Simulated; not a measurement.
# AlGeH2+ (triplet): from Hartree-Fock to the top rungs, cc-pVDZ, part 2 of 2

Gaussian basis; cc-pVDZ, core rule «outside noble gas», up to 19 orbitals frozen. Earlier steps stand in the parts before.

## (8) CCSDT(Q) on UHF

Input file in.yaml:

```yaml
crystal:
  periodic: [false, false, false]
  atoms:
    - {symbol: Ge, position_ang: [0.000000, 0.003318, 0.673029]}
    - {symbol: Al, position_ang: [0.000000, -0.073496, -1.676950]}
    - {symbol: H, position_ang: [0.000000, 1.354593, -0.403542]}
    - {symbol: H, position_ang: [0.000000, 0.373709, -3.209907]}
basis:
  gaussian: {orbitals: cc-pVDZ}
total_charge: 1
magnetization: {spin_polarized: true, initial_magnetization: 2}
correlation: {method: ccsdt_q, electrons: outside_noble_gas}
```

On the command line:

```
dft run in.yaml --threads 1 --pin off --events-out ev --progress --plain --max-ram 2393MiB
```

What it wrote (excerpt; [...] marks lines left out):

```text
Functional definition: HF
  name "HF"
  cite "Fock, Z. Phys. 61, 126 (1930) doi:10.1007/BF01340294"
  parent pbe
[...]
1071 factors; integrals over basis functions are off by at most 1.6e-7 eV
[...]
mean field -63078.41284599 eV, -2318.0889160064 hartree, gradient 2.7e-6 eV, S^2 2.036809; 4 other end points of the search recorded, 0 dependent functions left out
determinant -63078.41284599 eV, -2318.0889160064 hartree, with singles and doubles -63082.24783243 eV, -2318.2298491585 hartree
determinant -63076.55279214 eV, -2318.0205602880 hartree, with singles and doubles -63080.39579008 eV, -2318.1617878576 hartree
determinant -63075.68757822 eV, -2317.9887642629 hartree, with singles and doubles -63079.43280904 eV, -2318.1263989570 hartree
19 core orbitals not correlated: weight in the atoms' cores, before any rotation towards them, 1.000 or more for the frozen orbitals, at most 0.000 for the correlated occupied ones
reference -63078.41284599 eV, -2318.0889160064 hartree; 5, 3 occupied and 31, 33 virtual orbitals, 1071 factors
second order -2.94809982 eV of doubles, -0.00000000 eV of singles
cycle   1  -3.54318985 eV  change   -6.0e-1 eV  update   8.1e-2
[...]
cycle  16  -3.99821390 eV  change    9.8e-7 eV  update   8.8e-7
perturbative correction -0.00646927 eV, -0.0002377413 hartree
Total energy: -63082.41752916 eV, -2318.2360853984 hartree
```

It took 15 s on 1 thread of Arm Neoverse V1, shared host.

From the report: ⟨S²⟩ of the determinant 2.037 (pure triplet: 2.00); correlation -4.0047 eV; T1 0.027; largest double amplitude 0.06.

## (9) CASSCF and MRCISD+Q, 8 electrons in 10 orbitals

Edit in.yaml of step 8 so:

```diff
@@ -10,3 +10,3 @@
 total_charge: 1
-magnetization: {spin_polarized: true, initial_magnetization: 2}
-correlation: {method: ccsdt_q, electrons: outside_noble_gas}
+magnetization: {spin_polarized: false, initial_magnetization: 2}
+correlation: {method: fic_mrcisd_q, electrons: outside_noble_gas, active_space: {window: {electrons: 8, orbitals: 10}, shells: [{species: Al, l: s, shell: 3}, {species: Al, l: p, shell: 3}, {species: Ge, l: s, shell: 4}, {species: Ge, l: p, shell: 4}, {species: H, l: s, shell: 1}]}}
```

Same command.

What it wrote (excerpt; [...] marks lines left out):

```text
Functional definition: HF
  name "HF"
  cite "Fock, Z. Phys. 61, 126 (1930) doi:10.1007/BF01340294"
  parent pbe
[...]
1071 factors; integrals over basis functions are off by at most 1.6e-7 eV
[...]
mean field -63078.25246214 eV, -2318.0830220085 hartree, gradient 2.7e-6 eV, S^2 2.000000; 2 other end points of the search recorded, 0 dependent functions left out
reference -63078.25246214 eV, -2318.0830220085 hartree; 24, 22 occupied and 31, 33 virtual orbitals, 1071 factors
state -63080.38596468 eV, -2318.1614267808 hartree
contracted CI cycle   1: correlation 0.00000000 eV, 0.0000000000 hartree, residual 9.53e0 eV
contracted CI cycle   2: correlation -1.83550131 eV, -0.0674534289 hartree, residual 2.05e0 eV
contracted CI cycle   3: correlation -1.91920499 eV, -0.0705294823 hartree, residual 4.90e-1 eV
contracted CI cycle   4: correlation -1.92366749 eV, -0.0706934763 hartree, residual 1.27e-1 eV
contracted CI cycle   5: correlation -1.92394538 eV, -0.0707036888 hartree, residual 3.05e-2 eV
contracted CI cycle   6: correlation -1.92396226 eV, -0.0707043089 hartree, residual 7.54e-3 eV
contracted CI cycle   7: correlation -1.92396332 eV, -0.0707043478 hartree, residual 1.95e-3 eV
contracted CI cycle   8: correlation -1.92396339 eV, -0.0707043505 hartree, residual 5.61e-4 eV
state -63080.38596468 eV, -2318.1614267808 hartree; corrected -63082.40503417 eV, -2318.2356262159 hartree
Total energy: -63082.40503417 eV, -2318.2356262159 hartree
Checks for a lower state left out: starts, orbital_swaps
```

It took 11 s on 1 thread of Arm Neoverse V1, shared host; peak memory 0.56 GiB.

From the report: 21,952 determinants; active occupations 1.97, 1.96, 1.93, 1.00, 0.99, 0.04, 0.04, 0.03, 0.02, 0.02.

## (10) CASSCF and MRCISD+Q(relaxed), 8 electrons in 10 orbitals

Input file in.yaml:

```yaml
crystal:
  periodic: [false, false, false]
  atoms:
    - {symbol: Ge, position_ang: [0.000000, 0.003318, 0.673029]}
    - {symbol: Al, position_ang: [0.000000, -0.073496, -1.676950]}
    - {symbol: H, position_ang: [0.000000, 1.354593, -0.403542]}
    - {symbol: H, position_ang: [0.000000, 0.373709, -3.209907]}
basis:
  gaussian: {orbitals: cc-pVDZ}
total_charge: 1
magnetization: {spin_polarized: false, initial_magnetization: 2}
correlation: {method: fic_mrcisd_q_relaxed, electrons: outside_noble_gas, active_space: {window: {electrons: 8, orbitals: 10}, shells: [{species: Al, l: s, shell: 3}, {species: Al, l: p, shell: 3}, {species: Ge, l: s, shell: 4}, {species: Ge, l: p, shell: 4}, {species: H, l: s, shell: 1}]}}
```

The command is unchanged.

What it wrote (excerpt; [...] marks lines left out):

```text
Functional definition: HF
  name "HF"
  cite "Fock, Z. Phys. 61, 126 (1930) doi:10.1007/BF01340294"
  parent pbe
[...]
1071 factors; integrals over basis functions are off by at most 1.6e-7 eV
[...]
mean field -63078.25246214 eV, -2318.0830220085 hartree, gradient 2.7e-6 eV, S^2 2.000000; 2 other end points of the search recorded, 0 dependent functions left out
reference -63078.25246214 eV, -2318.0830220085 hartree; 24, 22 occupied and 31, 33 virtual orbitals, 1071 factors
state -63080.38596468 eV, -2318.1614267808 hartree
contracted CI cycle   1: correlation -0.00000000 eV, -0.0000000000 hartree, residual 9.53e0 eV
contracted CI cycle   2: correlation -1.83550131 eV, -0.0674534289 hartree, residual 2.19e0 eV
contracted CI cycle   3: correlation -1.93426955 eV, -0.0710830949 hartree, residual 7.01e-1 eV
contracted CI cycle   4: correlation -1.94431334 eV, -0.0714521975 hartree, residual 2.78e-1 eV
contracted CI cycle   5: correlation -1.94602206 eV, -0.0715149916 hartree, residual 1.21e-1 eV
contracted CI cycle   6: correlation -1.94639393 eV, -0.0715286578 hartree, residual 6.38e-2 eV
contracted CI cycle   7: correlation -1.94649817 eV, -0.0715324884 hartree, residual 3.84e-2 eV
contracted CI cycle   8: correlation -1.94653092 eV, -0.0715336918 hartree, residual 2.04e-2 eV
contracted CI cycle   9: correlation -1.94654005 eV, -0.0715340272 hartree, residual 9.99e-3 eV
contracted CI cycle  10: correlation -1.94654208 eV, -0.0715341021 hartree, residual 4.77e-3 eV
contracted CI cycle  11: correlation -1.94654255 eV, -0.0715341193 hartree, residual 2.29e-3 eV
contracted CI cycle  12: correlation -1.94654267 eV, -0.0715341237 hartree, residual 1.18e-3 eV
state -63080.38596468 eV, -2318.1614267808 hartree; corrected -63082.43146750 eV, -2318.2365976229 hartree
Total energy: -63082.43146750 eV, -2318.2365976229 hartree
Checks for a lower state left out: starts, orbital_swaps
```

Wall time 13 s (1 thread of Arm Neoverse V1, shared host); peak memory 0.56 GiB.

From the report: 21,952 determinants; active occupations 1.97, 1.96, 1.93, 1.00, 0.99, 0.04, 0.04, 0.03, 0.02, 0.02.

## (11) CASSCF and NEVPT2, 8 electrons in 10 orbitals

Input file in.yaml:

```yaml
crystal:
  periodic: [false, false, false]
  atoms:
    - {symbol: Ge, position_ang: [0.000000, 0.003318, 0.673029]}
    - {symbol: Al, position_ang: [0.000000, -0.073496, -1.676950]}
    - {symbol: H, position_ang: [0.000000, 1.354593, -0.403542]}
    - {symbol: H, position_ang: [0.000000, 0.373709, -3.209907]}
basis:
  gaussian: {orbitals: cc-pVDZ}
total_charge: 1
magnetization: {spin_polarized: false, initial_magnetization: 2}
correlation: {method: sc_nevpt2, electrons: outside_noble_gas, active_space: {window: {electrons: 8, orbitals: 10}, shells: [{species: Al, l: s, shell: 3}, {species: Al, l: p, shell: 3}, {species: Ge, l: s, shell: 4}, {species: Ge, l: p, shell: 4}, {species: H, l: s, shell: 1}]}}
```

The command is unchanged.

What it wrote:

```text
Functional definition: HF
  name "HF"
  cite "Fock, Z. Phys. 61, 126 (1930) doi:10.1007/BF01340294"
  parent pbe
  exchange = exact_x
  correlation = 0
1071 factors; integrals over basis functions are off by at most 1.6e-7 eV
mean field evaluation 1: about -63077.4380 eV, gradient 8.6e0 eV
mean field evaluation 2: about -63077.4428 eV, gradient 8.6e0 eV
mean field evaluation 4: about -63078.2349 eV, gradient 1.1e0 eV
mean field evaluation 8: about -63078.2525 eV, gradient 9.1e-3 eV
mean field evaluation 16: about -63078.2112 eV, gradient 6.2e-1 eV
mean field -63078.25246214 eV, -2318.0830220085 hartree, gradient 2.7e-6 eV, S^2 2.000000; 2 other end points of the search recorded, 0 dependent functions left out
reference -63078.25246214 eV, -2318.0830220085 hartree; 24, 22 occupied and 31, 33 virtual orbitals, 1071 factors
state -63080.38596468 eV, -2318.1614267808 hartree
state -63080.38596468 eV, -2318.1614267808 hartree; corrected -63081.84221422 eV, -2318.2149429641 hartree
Total energy: -63081.84221422 eV, -2318.2149429641 hartree
Checks for a lower state left out: starts, orbital_swaps
```

Run time: 7.5 s. Hardware: 1 thread of Arm Neoverse V1, shared host.

From the report: 21,952 determinants; active occupations 1.97, 1.96, 1.93, 1.00, 0.99, 0.04, 0.04, 0.03, 0.02, 0.02.

## (12) Natural occupations

Natural occupations of the CASSCF valence state about the gap (report; correlated orbitals 1 to 10): 1.971, 1.959, 1.933, 1.002, 0.990, 0.044, 0.038, 0.027, 0.020, 0.016. The count of effectively unpaired electrons, Σ n²(2 − n)², is 2.04; a single determinant of this spin has 2.

## (13) All levels against the top one

The yardstick is UCCSDT(Q), where the cluster series has nearly closed. Rows without a time are mean-field rows or come out of runs for another level: lower rungs of the coupled-cluster runs, CASSCF and MRCISD of the multireference runs, or the Hartree-Fock search. The times of RCCSD(T), UCCSD(T) include forces.

Differences are taken before rounding.

```csv
method,energy from the lowest ROHF (meV),from UCCSDT(Q) (meV),time
ROHF,0.0,+4165.1,
UHF,-160.4,+4004.8,
RMP2,-3131.7,+1033.5,
UMP2,-3108.5,+1056.7,
CISD,-3757.5,+407.6,2.2 s
RCCSD,-3987.2,+178.0,
UCCSD,-3995.6,+169.5,
RCCSD(T),-4117.2,+47.9,6.5 s
UCCSD(T),-4121.7,+43.5,6 s
BCCD(T),-4117.1,+48.1,4.1 s
RCCSDT,-4152.9,+12.2,
UCCSDT,-4158.7,+6.5,
RCCSDT(Q),-4159.3,+5.9,17 s
UCCSDT(Q),-4165.1,0,15 s
CASSCF valence,-2133.6,+2031.6,
NEVPT2 valence,-3589.8,+575.3,7.5 s
MRCISD valence,-4057.5,+107.6,
MRCISD+Q valence,-4152.6,+12.5,11 s
MRCISD+Q(relaxed) valence,-4179.1,-13.9,13 s
```

Among the levels timed on like hardware and quicker than the yardstick, those that no quicker one beats, quickest first: CISD (2.2 s, +407.6 meV); BCCD(T) (4.1 s, +48.1 meV); UCCSD(T) (6 s, +43.5 meV); MRCISD+Q valence (11 s, +12.5 meV).

## (14) What came out

This closing draws on all 2 parts.

| quantity | value |
| --- | --- |
| UCCSDT(Q) from the ROHF energy | -4.1651 eV |
| RMP2 from UCCSDT(Q) | +1033.5 meV |
| UMP2 from UCCSDT(Q) | +1056.7 meV |
| RCCSD from UCCSDT(Q) | +178.0 meV |
| RCCSD(T) from UCCSDT(Q) | +47.9 meV |
| UCCSD(T) from UCCSDT(Q) | +43.5 meV |
| RCCSDT(Q) from UCCSDT(Q) | +5.9 meV |
| NEVPT2 valence from UCCSDT(Q) | +575.3 meV |
| MRCISD+Q valence from UCCSDT(Q) | +12.5 meV |
| MRCISD+Q(relaxed) valence from UCCSDT(Q) | -13.9 meV |
| levels within 1 kcal/mol (43 meV) | RCCSDT, UCCSDT, RCCSDT(Q), MRCISD+Q valence, MRCISD+Q(relaxed) valence |
| T1 diagnostic | 0.030 |
| effectively unpaired electrons | 2.04 |

RCCSD(T) lands +47.9 meV from the yardstick (1.2 % of the correlation energy). One determinant dominates. Of the multireference levels listed MRCISD+Q valence comes nearest in total energy (+12.5 meV), which doesn't show that its space is the better one. These misses are within one basis, not against nature; the frozen cores of restricted and unrestricted runs differ, which can shift their rows.

With open shells the CI space here admits some higher excitations, so it is larger than plain CISD.

For cost: MRCISD+Q valence gets within 12.5 meV in 11 s, where UCCSDT(Q) took 15 s; the quickest level in the cost chart, CISD, takes 2.2 s and misses by 407.6 meV.
